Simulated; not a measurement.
# TiNH2 (sextet): one geometry, many settings

Aim: run TiNH2 (sextet) at one geometry under a spread of methods and options, and see what each costs and gives.

Program: an electronic-structure code, Gaussian basis. Level of theory: the settings change from run to run. These are calculated values, not measurements.

34 further runs of the same task are left out: 15 for a known fault of the program, 9 that didn't finish, 10 set aside as unsound or not needed.

## 1. The geometry

The geometry is a PBE0/def2-TZVP stationary point (not a proven minimum).

4 atoms, charge 0, spin multiplicity 6.

Atoms are counted from 1 here; the program's logs count them from 0.

Bond lengths: Ti1–N2 2.417 Å, N2–H3 1.025 Å, N2–H4 1.025 Å. Angles: Ti1–N2–H3 126.9°, Ti1–N2–H4 126.9°, H3–N2–H4 106.2°.

## 2. CCSD(T) on UHF/STO-3G

Contents of in.yaml:

```yaml
crystal:
  periodic: [false, false, false]
  atoms:
    - {symbol: Ti, position_ang: [0.000000, 0.000000, -0.625607]}
    - {symbol: N, position_ang: [0.000000, 0.000000, 1.791593]}
    - {symbol: H, position_ang: [0.000000, 0.819700, 2.406693]}
    - {symbol: H, position_ang: [0.000000, -0.819700, 2.406693]}
basis:
  gaussian: {orbitals: STO-3G, fitting: {mean_field: def2-universal-jkfit}}
magnetization: {spin_polarized: true, initial_magnetization: 5}
correlation: {method: ccsd_t, electrons: valence, diis_vectors: 4}
```

Started as:

```
> dft run in.yaml --threads 1 --pin off --events-out ev --progress --plain --max-ram 2393MiB
```

The log of the run (excerpt; [...] marks lines left out):

```text
Functional definition: HF
  name "HF"
  cite "Fock, Z. Phys. 61, 126 (1930) doi:10.1007/BF01340294"
  parent pbe
[...]
377 factors; integrals over basis functions are off by at most 1.1e-2 eV
[...]
mean field -24336.70617562 eV, -894.3574559422 hartree, gradient 1.5e-6 eV, S^2 8.758726; 66 other end points of the search recorded, 0 dependent functions left out
determinant -24336.70617562 eV, -894.3574559422 hartree, with singles and doubles -24339.29366622 eV, -894.4525444676 hartree
determinant -24336.70508726 eV, -894.3574159456 hartree, with singles and doubles -24339.29173784 eV, -894.4524736011 hartree
[...]
determinant -24335.93311596 eV, -894.3290465235 hartree, with no singles and doubles
determinant -24335.88982613 eV, -894.3274556516 hartree, with no singles and doubles
6 core orbitals not correlated: weight in the atoms' cores, before any rotation towards them, 1.000 or more for the frozen orbitals, at most 0.000 for the correlated occupied ones
reference -24336.67754901 eV, -894.3564039335 hartree; 12, 7 occupied and 7, 12 virtual orbitals, 377 factors
second order -2.01567593 eV of doubles, -0.00000000 eV of singles
cycle   1  -2.68300436 eV  change    1.0e-6 eV  update   5.0e-6
[...]
cycle   7  -2.68298658 eV  change    3.2e-6 eV  update   2.4e-6
perturbative correction -0.09069918 eV, -0.0033331334 hartree
Total energy: -24339.45123477 eV, -894.4583350052 hartree
```

Wall time 45 s (1 thread of Arm Neoverse V2, shared host).

From the report: ⟨S²⟩ of the determinant 8.759 (pure sextet: 8.75); correlation -2.7737 eV; T1 0.026; largest double amplitude 0.35.

## 3. CCSD(T) on ROHF/def2-mTZVP

Contents of in.yaml:

```yaml
crystal:
  periodic: [false, false, false]
  atoms:
    - {symbol: Ti, position_ang: [0.000000, 0.000000, -0.625607]}
    - {symbol: N, position_ang: [0.000000, 0.000000, 1.791593]}
    - {symbol: H, position_ang: [0.000000, 0.819700, 2.406693]}
    - {symbol: H, position_ang: [0.000000, -0.819700, 2.406693]}
basis:
  gaussian: {orbitals: def2-mTZVP}
magnetization: {spin_polarized: false, initial_magnetization: 5}
correlation: {method: ccsd_t, electrons: valence, diis_vectors: 2}
```

Launched as before.

The log of the run (excerpt; [...] marks lines left out):

```text
Functional definition: HF
  name "HF"
  cite "Fock, Z. Phys. 61, 126 (1930) doi:10.1007/BF01340294"
  parent pbe
[...]
566 factors; integrals over basis functions are off by at most 1.0e-3 eV
[...]
mean field -24597.69062516 eV, -903.9484575611 hartree, gradient 4.2e-10 eV, S^2 8.750000; 37 other end points of the search recorded, 0 dependent functions left out
[...]
6 core orbitals not correlated: weight in the atoms' cores, before any rotation towards them, 1.000 or more for the frozen orbitals, at most 0.000 for the correlated occupied ones
reference -24597.69062516 eV, -903.9484575611 hartree; 12, 7 occupied and 40, 45 virtual orbitals, 566 factors
second order -9.25843137 eV of doubles, -0.08026062 eV of singles
cycle   1  -10.31961183 eV  change    1.4e-6 eV  update   3.1e-6
perturbative correction -0.20589100 eV, -0.0075663547 hartree
Total energy: -24608.21612799 eV, -904.3352626556 hartree
```

Wall time 83 s (1 thread of Arm Neoverse V2, shared host).

From the report: correlation -10.5255 eV; T1 0.020; largest double amplitude 0.03.

## 4. CISD/def2-SVPD

Edit in.yaml of step 3 so:

```diff
@@ -8,4 +8,5 @@
 basis:
-  gaussian: {orbitals: def2-mTZVP}
+  gaussian: {orbitals: def2-SVPD}
 magnetization: {spin_polarized: false, initial_magnetization: 5}
-correlation: {method: ccsd_t, electrons: valence, diis_vectors: 2}
+correlation: {active_space: {ras: {orbitals: [3, 5, 52], electrons: 11, max_holes: 2, max_particles: 2}, fixed_orbitals: true}}
+scf: {lower_state_search: full}
```

Same command.

The log of the run (excerpt; [...] marks lines left out):

```text
Functional definition: HF
  name "HF"
  cite "Fock, Z. Phys. 61, 126 (1930) doi:10.1007/BF01340294"
  parent pbe
[...]
710 factors; integrals over basis functions are off by at most 1.2e-3 eV
[...]
mean field -24593.48957459 eV, -903.7940718003 hartree, gradient 1.6e-6 eV, S^2 8.750000; 49 other end points of the search recorded, 0 dependent functions left out
reference -24593.48957459 eV, -903.7940718003 hartree; 18, 13 occupied and 52, 57 virtual orbitals, 710 factors
state -24598.50708066 eV, -903.9784617473 hartree
Total energy: -24598.50708066 eV, -903.9784617473 hartree
```

Run time: 79 s. Hardware: 1 thread of Arm Neoverse V2, shared host; peak memory 0.31 GiB.

From the report: 613,714 determinants.

(Part 1 of 2 ends here.)
